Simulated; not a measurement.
# Ti4O5: how settings move the results

Aim, for Ti4O5: relax the cell with several choices of k mesh.

Program: an electronic-structure code. Level of theory: DFT PBE, scalar-relativistic, plane waves, PAW. These are calculated values, not measurements.

1 further run of the same task is left out (set aside as unsound or not needed). Runs told in other sessions of the task aren't counted.

**1. Starting point**

The structure is tetragonal, space group I4/m (No. 87). The conventional cell has a = 6.612 Å, b = 6.612 Å, c = 4.151 Å, α = 90.00°, β = 90.00°, γ = 90.00°. Ti (site symmetry m) has 6 O at 2.01 to 2.14 Å in its first shell of neighbours. O (site symmetry m) is surrounded by 5 Ti at 2.08 to 2.14 Å. O (site symmetry 4/m) is surrounded by 4 Ti at 2.01 Å.

As a file:

```
CELL_PARAMETERS angstrom
-3.30617 3.30617 2.07529
3.30617 -3.30617 2.07529
3.30617 3.30617 -2.07529
ATOMIC_POSITIONS crystal
Ti 0.60870 0.21655 0.82525
Ti 0.21655 0.39130 0.60785
Ti 0.78345 0.60870 0.39215
Ti 0.39130 0.78345 0.17475
O 0.90887 0.31075 0.21962
O 0.31075 0.09113 0.40188
O 0.68925 0.90887 0.59812
O 0.09113 0.68925 0.78038
O 0.50000 0.50000 0.00000
```

Source of the structure: the Materials Project (structure only). It is taken as it stands there.

**2. The base input**

input.yaml

```yaml
crystal:
  lattice:
    - [-3.3061679222, 3.3061679222, 2.0752854791]
    - [3.3061679222, -3.3061679222, 2.0752854791]
    - [3.3061679222, 3.3061679222, -2.0752854791]
  atoms:
    - { symbol: Ti, position: [0.60869752, 0.21654752, 0.82524503] }
    - { symbol: Ti, position: [0.21654752, 0.39130248, 0.60785] }
    - { symbol: Ti, position: [0.78345248, 0.60869752, 0.39215] }
    - { symbol: Ti, position: [0.39130248, 0.78345248, 0.17475497] }
    - { symbol: O, position: [0.90887014, 0.31074964, 0.21961978] }
    - { symbol: O, position: [0.31074964, 0.09112985, 0.40187949] }
    - { symbol: O, position: [0.68925036, 0.90887014, 0.59812051] }
    - { symbol: O, position: [0.09112985, 0.68925036, 0.78038022] }
    - { symbol: O, position: [0.5, 0.5, 0.0] }
basis:
  ecutwfc: 420
kpoints:
  mp_grid: { grid: [10, 10, 10] }
hamiltonian:
  xc: pbe
scf:
  occupations: { method: gaussian, width: 0.1 }
output:
  forces: true
  stress: true
  eigenvalues: true
  populations: true
  write_density: true
  write_potential: true
  elf: true
  volumetric_format: npy
```


**3. Relaxing with k mesh 1×1×1**

input.yaml

```yaml
crystal:
  lattice:
    - [-3.3061679222, 3.3061679222, 2.0752854791]
    - [3.3061679222, -3.3061679222, 2.0752854791]
    - [3.3061679222, 3.3061679222, -2.0752854791]
  atoms:
    - { symbol: Ti, position: [0.6086975175, 0.2165475175, 0.825245035] }
    - { symbol: Ti, position: [0.2165475175, 0.3913024825, 0.60785] }
    - { symbol: Ti, position: [0.7834524825, 0.6086975175, 0.39215] }
    - { symbol: Ti, position: [0.3913024825, 0.7834524825, 0.174754965] }
    - { symbol: O, position: [0.908870145, 0.3107496375, 0.2196197825] }
    - { symbol: O, position: [0.3107496375, 0.091129855, 0.4018794925] }
    - { symbol: O, position: [0.6892503625, 0.908870145, 0.5981205075] }
    - { symbol: O, position: [0.091129855, 0.6892503625, 0.7803802175] }
    - { symbol: O, position: [0.5, 0.5, 0.0] }
basis:
  ecutwfc: 420
kpoints:
  mp_grid: { grid: [1, 1, 1] }
hamiltonian:
  xc: pbe
scf:
  occupations: { method: gaussian, width: 0.1 }
output:
  forces: true
  stress: true
  eigenvalues: true
relax:
  adjacent_minimum: "off"
  f_tol: 0.01
  max_steps: 60
  cell: { stress_tol: 0.05 }
```

Command:

```console
> dft run input.yaml --threads 2 --pin off --max-ram 5120MiB --backend cpu --events-out ev --progress --plain --runs-dir out
```

Output:

```text
Warning: RAYON_NUM_THREADS=2 ignored (pool sized by the plan → 2); use --threads N
Engine: dft, x86_64-unknown-linux-gnu
Pseudopotentials: kind: paw
Pseudopotential: Ti, paw, valence charge 12, recommended cutoff 420 eV (normal), Ti.paw
Pseudopotential: O, paw, valence charge 6, recommended cutoff 420 eV (normal), O.paw
Functional definition: PBE
  parameter kappa = 0.804
  parameter beta = 0.06672455060314922
  exchange = pbe_x(kappa = kappa, mu = beta*pi^2/3)
  correlation = pbe_c(beta = beta)
Crystal: 9 atoms, lattice volume = 90.738 Å³
Basis set: ecut = 420 eV, 1759 PW (Γ), exchange–correlation on 72×72×72 points (8 copies of the dense FFT grid, shifted against one another)
Bands: 48, of which v1, the nominal top of the filled ones, is band 39 counted from 1 (38 counted from 0)
Symmetry: 8 space group operations
Space group: I4/m (ITA 87), of the structure as read, at distance tolerance 4.5e-5 Å
k-points: 1
Non-local potential: Ti, projectors of the file, l = 0: 3, l = 1: 2, l = 2: 3, l = 3: 1
Non-local potential: O, projectors of the file, l = 0: 2, l = 1: 2, l = 2: 1
PAW form: soft (Blöchl's): semilocal exchange-correlation on the pseudo side does not see the compensation charge
PAW one-centre angular grid: Ti, 590 points (default); XC on 64 Gauss nodes
PAW one-centre angular grid: O, 110 points (default); XC on 64 Gauss nodes
Initial density: superposition of atomic densities (neutral atoms: chi_scale 0, normalization atom), corrected by the library's trained network
Initial wavefunctions: pseudopotential atomic-orbital guess
Functional: x = pbe(κ = 0.804, μ = 0.2195149727645171), c = pbe(β = 0.06672455060314922)
SCF iter   1: F=—  HF=-12840.868366 eV  |F-HF|=—  |Δ(HF+E_count)|=         —  Δρ=4.95e-2  dr2=1.58e0  ethr=1.77e-3  ⟨swp⟩=4.0  Hψ=182  notcnv=0
preconditioner: auto → Resta (q_TF=auto, 2.660 Å⁻¹)  ε∞=8.5  [insulator: Δε(μ)=0.456 eV  Ē_g=9.623 eV  σ=0.100 eV  W_gap=1.00  n_scr=32 (ndim 8)  ℏωp=26.4 eV  f_vac=0.028  D(μ)=0.12/eV (n_scr^D=0)  ε∞_Penn≈8.5]
SCF iter   2: F=—  HF=-12840.517976 eV  |F-HF|=—  |Δ(HF+E_count)|=   3.50e-1  Δρ=2.45e-2  dr2=2.82e-1  ethr=1.77e-3  ⟨swp⟩=3.0  Hψ=81  notcnv=0  defer=1
preconditioner: auto → LDOS  [insulator: Δε(μ)=0.334 eV  Ē_g=9.356 eV  σ=0.100 eV  W_gap=0.98  n_scr=32 (ndim 8)  ℏωp=26.4 eV  f_vac=0.027  D(μ)=1.38/eV (n_scr^D=4)  ε∞_Penn≈9.0  β→1.0]
SCF iter   3: F=—  HF=-12840.502525 eV  |F-HF|=—  |Δ(HF+E_count)|=   1.55e-2  Δρ=1.71e-2  dr2=2.24e-1  ethr=3.62e-4  ⟨swp⟩=3.0  Hψ=95  notcnv=0  defer=1
SCF iter   4: F=—  HF=-12840.448718 eV  |F-HF|=—  |Δ(HF+E_count)|=   5.38e-2  Δρ=3.05e-3  dr2=4.76e-3  ethr=2.87e-4  ⟨swp⟩=2.0  Hψ=83  notcnv=0  defer=1
SCF iter   5: F=—  HF=-12840.448194 eV  |F-HF|=—  |Δ(HF+E_count)|=   5.24e-4  Δρ=8.04e-4  dr2=4.93e-4  ethr=6.10e-6  ⟨swp⟩=2.0  Hψ=68  notcnv=0  defer=1
SCF iter   6: F=—  HF=-12840.448167 eV  |F-HF|=—  |Δ(HF+E_count)|=   2.67e-5  Δρ=2.38e-4  dr2=3.59e-5  ethr=6.33e-7  ⟨swp⟩=2.0  Hψ=66  notcnv=0  defer=1
SCF iter   7: F=—  HF=-12840.448154 eV  |F-HF|=—  |Δ(HF+E_count)|=   1.33e-5  Δρ=7.03e-5  dr2=3.47e-6  ethr=4.61e-8  ⟨swp⟩=2.0  Hψ=82  notcnv=0  defer=1
SCF iter   8: F=—  HF=-12840.448154 eV  |F-HF|=—  |Δ(HF+E_count)|=   5.15e-7  Δρ=1.55e-5  dr2=1.13e-7  ethr=4.45e-9  ⟨swp⟩=2.0  Hψ=82  notcnv=0  defer=1
SCF iter   9: F=-12840.448154 eV  HF=-12840.448154 eV  |F-HF|=5.02e-9  |Δ(HF+E_count)|=   8.27e-8  Δρ=4.10e-6  dr2=7.55e-9  ethr=1.28e-10  ⟨swp⟩=10.0  Hψ=176  notcnv=0
SCF 1 converged in 9 iterations: F = -12840.448154 eV  dr2 = 7.55e-9
relax step   1: F+E_penalty+E_count = -12840.44815442 eV  Δ(F+E_penalty+E_count) = +0.000e0 eV  max|allowed force component| = 2.339e0 eV/Å  Δτ_max = 0.0000 Å  P = +18.581 GPa  Ω = 90.738 Å³  (9 SCF iters, dr2 threshold 1.00e-7 eV, accepted)
[... from here on, the SCF cycles and remarks between the steps are left out, and one step in 2 is shown ...]
relax step   2: F+E_penalty+E_count = -12842.03819292 eV  Δ(F+E_penalty+E_count) = -1.590e0 eV  max|allowed force component| = 9.621e-1 eV/Å  Δτ_max = 0.1599 Å  P = +1.822 GPa  Ω = 97.335 Å³  energy of the carried Pulay correction = -2.847e-2 eV  (10 SCF iters, dr2 threshold 9.00e-7 eV, accepted)
relax step   4: F+E_penalty+E_count = -12842.20294289 eV  Δ(F+E_penalty+E_count) = -3.295e-2 eV  max|allowed force component| = 2.603e-1 eV/Å  Δτ_max = 0.0205 Å  P = -0.108 GPa  Ω = 97.512 Å³  energy of the carried Pulay correction = -2.921e-2 eV  (7 SCF iters, dr2 threshold 9.00e-7 eV, accepted)
relax step   6: F+E_penalty+E_count = -12842.23679827 eV  Δ(F+E_penalty+E_count) = -1.350e-2 eV  max|allowed force component| = 1.129e-1 eV/Å  Δτ_max = 0.0174 Å  P = +0.126 GPa  Ω = 97.087 Å³  energy of the carried Pulay correction = -2.744e-2 eV  (7 SCF iters, dr2 threshold 9.00e-7 eV, accepted)
relax step   8: F+E_penalty+E_count = -12842.24535283 eV  Δ(F+E_penalty+E_count) = -5.358e-3 eV  max|allowed force component| = 1.686e-1 eV/Å  Δτ_max = 0.0054 Å  P = +0.172 GPa  Ω = 97.056 Å³  energy of the carried Pulay correction = -2.731e-2 eV  (5 SCF iters, dr2 threshold 9.00e-7 eV, accepted)
relax step  10: F+E_penalty+E_count = -12842.41496644 eV  Δ(F+E_penalty+E_count) = -1.250e-1 eV  max|allowed force component| = 2.304e-1 eV/Å  Δτ_max = 0.0638 Å  P = +1.112 GPa  Ω = 97.019 Å³  energy of the carried Pulay correction = -2.716e-2 eV  (8 SCF iters, dr2 threshold 9.00e-7 eV, accepted)
relax step  12: F+E_penalty+E_count = -12842.43191432 eV  Δ(F+E_penalty+E_count) = -1.695e-2 eV  max|allowed force component| = 1.441e-1 eV/Å  Δτ_max = 0.0329 Å  P = -1.184 GPa  Ω = 98.720 Å³  energy of the carried Pulay correction = -3.420e-2 eV  (11 SCF iters, accepted)
relax step  14: F+E_penalty+E_count = -12842.44197766 eV  Δ(F+E_penalty+E_count) = -1.945e-3 eV  max|allowed force component| = 3.488e-2 eV/Å  Δτ_max = 0.0079 Å  P = +0.028 GPa  Ω = 97.977 Å³  energy of the carried Pulay correction = -3.114e-2 eV  (6 SCF iters, dr2 threshold 5.44e-7 eV, accepted)
relax step  16: F+E_penalty+E_count = -12842.44347133 eV  Δ(F+E_penalty+E_count) = -4.645e-4 eV  max|allowed force component| = 1.599e-2 eV/Å  Δτ_max = 0.0038 Å  P = +0.019 GPa  Ω = 97.872 Å³  energy of the carried Pulay correction = -3.070e-2 eV  (5 SCF iters, dr2 threshold 2.23e-7 eV, accepted)
relax step  18: F+E_penalty+E_count = -12842.44366848 eV  Δ(F+E_penalty+E_count) = +1.128e-4 eV  max|allowed force component| = 1.354e-3 eV/Å  Δτ_max = 0.0004 Å  P = -0.023 GPa  Ω = 97.840 Å³  energy of the carried Pulay correction = -3.057e-2 eV  (5 SCF iters, dr2 threshold 1.09e-8 eV, accepted)
relax step  20: F+E_penalty+E_count = -12842.57250042 eV  Δ(F+E_penalty+E_count) = -2.286e-2 eV  max|allowed force component| = 1.719e-1 eV/Å  Δτ_max = 0.0141 Å  P = +0.595 GPa  Ω = 99.189 Å³  energy of the carried Pulay correction = -4.479e-3 eV  (7 SCF iters, dr2 threshold 9.00e-7 eV, accepted)
relax step  22: F+E_penalty+E_count = -12843.54000196 eV  Δ(F+E_penalty+E_count) = -7.411e-1 eV  max|allowed force component| = 4.561e-1 eV/Å  Δτ_max = 0.0574 Å  P = +3.616 GPa  Ω = 103.390 Å³  energy of the carried Pulay correction = -2.175e-2 eV  (8 SCF iters, dr2 threshold 9.00e-7 eV, accepted)
relax step  24: F+E_penalty+E_count = -12844.34771522 eV  Δ(F+E_penalty+E_count) = -4.458e-1 eV  max|allowed force component| = 7.326e-1 eV/Å  Δτ_max = 0.0448 Å  P = +0.813 GPa  Ω = 107.819 Å³  energy of the carried Pulay correction = -4.716e-2 eV  (9 SCF iters, dr2 threshold 9.00e-7 eV, accepted)
relax step  26: F+E_penalty+E_count = -12844.53715736 eV  Δ(F+E_penalty+E_count) = -9.077e-2 eV  max|allowed force component| = 2.325e-1 eV/Å  Δτ_max = 0.0250 Å  P = -0.429 GPa  Ω = 108.340 Å³  energy of the carried Pulay correction = -5.032e-2 eV  (8 SCF iters, dr2 threshold 9.00e-7 eV, accepted)
relax step  28: F+E_penalty+E_count = -12844.55083603 eV  Δ(F+E_penalty+E_count) = -2.534e-3 eV  max|allowed force component| = 3.839e-2 eV/Å  Δτ_max = 0.0077 Å  P = +0.081 GPa  Ω = 107.653 Å³  energy of the carried Pulay correction = -4.548e-2 eV  (6 SCF iters, dr2 threshold 9.00e-7 eV, accepted)
relax step  30: F+E_penalty+E_count = -12844.84730485 eV  Δ(F+E_penalty+E_count) = -2.966e-1 eV  max|allowed force component| = 6.227e-3 eV/Å  Δτ_max = 0.0000 Å  P = +2.715 GPa  Ω = 107.703 Å³  stress off target by 7.55e0 GPa  SCF on the basis re-selected at this cell (its energy is not comparable with the rows above)  (10 SCF iters)
relax step  32: F+E_penalty+E_count = -12844.95749301 eV  Δ(F+E_penalty+E_count) = -2.197e-2 eV  max|allowed force component| = 3.841e-2 eV/Å  Δτ_max = 0.0047 Å  P = -0.204 GPa  Ω = 113.244 Å³  energy of the carried Pulay correction = -2.076e-2 eV  (7 SCF iters, dr2 threshold 9.00e-7 eV, accepted)
relax step  34: F+E_penalty+E_count = -12844.95813332 eV  Δ(F+E_penalty+E_count) = -6.403e-4 eV  max|allowed force component| = 2.140e-2 eV/Å  Δτ_max = 0.0016 Å  P = +0.029 GPa  Ω = 113.194 Å³  energy of the carried Pulay correction = -2.064e-2 eV  (10 SCF iters, accepted)
relax step  36: F+E_penalty+E_count = -12844.99652222 eV  Δ(F+E_penalty+E_count) = -3.876e-2 eV  max|allowed force component| = 2.262e-3 eV/Å  Δτ_max = 0.0000 Å  P = +0.506 GPa  Ω = 113.339 Å³  stress off target by 1.03e0 GPa  SCF on the basis re-selected at this cell (its energy is not comparable with the rows above)  (9 SCF iters)
relax step  38: F+E_penalty+E_count = -12844.99629099 eV  Δ(F+E_penalty+E_count) = +8.199e-4 eV  max|allowed force component| = 1.110e-2 eV/Å  Δτ_max = 0.0006 Å  P = -0.041 GPa  Ω = 114.628 Å³  energy of the carried Pulay correction = -4.296e-3 eV  (6 SCF iters, dr2 threshold 1.44e-7 eV, accepted)
relax step  40: F+E_penalty+E_count = -12845.00187786 eV  Δ(F+E_penalty+E_count) = -5.641e-3 eV  max|allowed force component| = 1.704e-3 eV/Å  Δτ_max = 0.0000 Å  P = +0.012 GPa  Ω = 114.650 Å³  stress off target by 7.64e-2 GPa  SCF on the basis re-selected at this cell (its energy is not comparable with the rows above)  (7 SCF iters)
relax step  42: F+E_penalty+E_count = -12845.00524955 eV  Δ(F+E_penalty+E_count) = -3.629e-3 eV  max|allowed force component| = 3.698e-4 eV/Å  Δτ_max = 0.0000 Å  P = +0.002 GPa  Ω = 114.744 Å³  stress off target by 1.06e-2 GPa  SCF on the basis re-selected at this cell (its energy is not comparable with the rows above)  (7 SCF iters)
[... 1 line left out ...]
SCF converged after 7 iterations
Free energy (F): -12845.005250 eV
Harris-Foulkes:  -12845.005250 eV  (|F-HF|=3.09e-11)
Internal energy: -12844.892410 eV  (E = F + TS)
E sigma→0 (E₀):  -12844.948830 eV
Entropy (-TS):   -0.112840 eV (-12.538 meV/atom)
Fermi energy:    11.578347 eV
--- Per-component energies (eV) ---
  E_band       = -791.485223
  E_kinetic    = 1966.807397
  E_local      = -5780.743273  (includes V_loc(G=0)·N_el)
  E_nonlocal   = 270.073522
  E_hartree    = 2285.479954
  E_xc         = -759.323324
  E_vxc        = -959.383079  (∫ρ·V_xc dr)
  E_paw        = -4979.471494  (= ΣΔE_a)
  E_vpaw       = -859.212649  (= ΣTr[D̂ρ^β])
  E_aug_tail   = 0.012706  (compensation charges beyond the density's cutoff)
  E_ewald      = -5847.727899
  E_smearing   = -0.112840  (= −TS)
  E_closure    = 0.000000  (closes the sum)
  Σ components = -12845.005250   (vs F -12845.005250, Δ=0.00e0)
--- Forces (eV/Å), atoms counted from 1 ---
  atom   1  Ti    -0.00023055     0.00036982    -0.00000000
  atom   2  Ti    -0.00036982    -0.00023055     0.00000000
  atom   3  Ti     0.00036982     0.00023055    -0.00000000
  atom   4  Ti     0.00023055    -0.00036982     0.00000000
  atom   5  O     -0.00003486     0.00022098     0.00000000
  atom   6  O     -0.00022098    -0.00003486     0.00000000
  atom   7  O      0.00022098     0.00003486     0.00000000
  atom   8  O      0.00003486    -0.00022098     0.00000000
  atom   9  O     -0.00000000     0.00000000     0.00000000
  max |Σ_I F_I| component: 8.13e-20 eV/Å
--- Stress (GPa, compression-positive) ---
       -0.002012       0.000000       0.000000
       -0.000000      -0.002012       0.000000
       -0.000000       0.000000       0.010615
  P = ⅓ Tr σ = 0.0022 GPa (0.022 kbar)
--- Band table (eV) ---
[... 1 line left out ...]
--- Relaxed structure (37 steps of the walk, 35 accepted, 5 SCFs on fresh bases) ---
  F+E_penalty+E_count = -12845.00524955 eV   max|allowed force component| = 3.698e-4 eV/Å   (the final SCF, on the basis selected at the relaxed cell)
  cell:  # Å, volume = 114.7437 Å³
    - [-3.1412741193173415, 3.1412741193173415, 2.9070808824894145]
    - [3.1412741193173415, -3.1412741193173415, 2.9070808824894145]
    - [3.1412741193173415, 3.1412741193173415, -2.9070808824894145]
  atoms:
    - { symbol: Ti, position: [0.6203667939165032, 0.19786930955818863, 0.8182361034746918] }
    - { symbol: Ti, position: [0.19786930955818863, 0.3796332060834967, 0.5775025156416853] }
    - { symbol: Ti, position: [0.8021306904418114, 0.6203667939165033, 0.42249748435831486] }
    - { symbol: Ti, position: [0.3796332060834966, 0.8021306904418114, 0.1817638965253081] }
    - { symbol: O, position: [0.9091882841167858, 0.3029191721481071, 0.21210745626489313] }
    - { symbol: O, position: [0.3029191721481073, 0.09081171588321402, 0.3937308880313213] }
    - { symbol: O, position: [0.6970808278518927, 0.909188284116786, 0.6062691119686787] }
    - { symbol: O, position: [0.09081171588321404, 0.697080827851893, 0.787892543735107] }
    - { symbol: O, position: [0.49999999999999994, 0.49999999999999994, 6.326377668363606e-19] }
```

It took 76 s on 2 threads of Intel Xeon at 2.50GHz (Skylake/Cascade Lake), shared host; peak memory 0.35 GiB.

Step by step:

| step | E - E(step 1) (eV/cell) | largest force component (eV/Å) | pressure (GPa) | volume (Å³) |
| --- | --- | --- | --- | --- |
| 1 | 0.0000 | 2.3389 | 18.58 | 90.74 |
| 2 | -1.5900 | 0.9621 | 1.82 | 97.33 |
| 3 | -1.7218 | 0.3676 | 0.74 | 97.35 |
| 4 | -1.7548 | 0.2603 | -0.11 | 97.51 |
| 5 | -1.7751 | 0.2423 | -0.27 | 97.33 |
| 6 | -1.7886 | 0.1129 | 0.13 | 97.09 |
| 7 | -1.7918 | 0.1210 | 0.12 | 97.09 |
| 8 | -1.7972 | 0.1686 | 0.17 | 97.06 |
| 9 | -1.8418 | 0.2923 | 0.27 | 97.01 |
| 10 | -1.9668 | 0.2304 | 1.11 | 97.02 |
| 11 | -1.6469 | 1.6516 | 6.01 | 98.15 |
| 12 | -1.9838 | 0.1441 | -1.18 | 98.72 |
| 13 | -1.9919 | 0.0933 | 0.23 | 98.10 |
| 14 | -1.9938 | 0.0349 | 0.03 | 97.98 |
| 15 | -1.9949 | 0.0422 | -0.23 | 97.90 |
| 16 | -1.9953 | 0.0160 | 0.02 | 97.87 |
| 17 | -1.9956 | 0.0048 | 0.05 | 97.81 |
| 18 | -1.9955 | 0.0014 | -0.02 | 97.84 |
| 19 | -2.1015 | 0.0027 | 1.34 | 97.84 |
| 20 | -2.1243 | 0.1719 | 0.60 | 99.19 |
| 21 | -2.3507 | 0.8280 | 2.23 | 101.09 |
| 22 | -3.0918 | 0.4561 | 3.62 | 103.39 |
| 23 | -3.4537 | 0.5067 | 3.06 | 105.80 |
| 24 | -3.8996 | 0.7326 | 0.81 | 107.82 |
| 25 | -3.9982 | 0.8559 | -0.93 | 108.91 |
| 26 | -4.0890 | 0.2325 | -0.43 | 108.34 |
| 27 | -4.1001 | 0.1344 | -0.03 | 107.72 |
| 28 | -4.1027 | 0.0384 | 0.08 | 107.65 |
| 29 | -4.1025 | 0.0091 | -0.01 | 107.70 |
| 30 | -4.3992 | 0.0062 | 2.72 | 107.70 |
| 31 | -4.4874 | 0.0627 | 1.09 | 110.49 |
| 32 | -4.5093 | 0.0384 | -0.20 | 113.24 |
| 33 | -4.5092 | 0.0687 | 0.61 | 113.06 |
| 34 | -4.5100 | 0.0214 | 0.03 | 113.19 |
| 35 | -4.5096 | 0.0012 | -0.01 | 113.34 |
| 36 | -4.5484 | 0.0023 | 0.51 | 113.34 |
| 37 | -4.5490 | 0.0019 | 0.13 | 114.33 |
| 38 | -4.5481 | 0.0111 | -0.04 | 114.63 |
| 39 | -4.5481 | 0.0021 | 0.00 | 114.65 |
| 40 | -4.5537 | 0.0017 | 0.01 | 114.65 |
| 41 | -4.5535 | 0.0003 | 0.00 | 114.74 |
| 42 | -4.5571 | 0.0004 | 0.00 | 114.74 |

Step 1 is the start. Steps 19, 30, 36, 40, 42 each repeat the geometry before them on a plane-wave basis chosen anew, so the energy can jump there without any move. Steps 11, 33 were tried and not accepted.

Lengths and angles in the start's conventional setting:

|  | before | after | change |
| --- | --- | --- | --- |
| a (Å) | 6.612 | 6.283 | -5.0 % |
| b (Å) | 6.612 | 6.283 | -5.0 % |
| c (Å) | 4.151 | 5.814 | +40.1 % |
| volume (Å³/atom) | 10.08 | 12.75 | +26.5 % |
| shortest distance (Å) | 2.007 | 1.877 | -6.5 % |
| space group (0.01 Å) | I4/m | I4/m | same |

Forces and stress were held to the start's 8 operations: a distortion of lower symmetry was not tested.

Read-out: -1427.2165 eV/atom at zero smearing, volume 12.75 Å³/atom and no gap on the mesh.

(Part 1 of 4 ends here.)
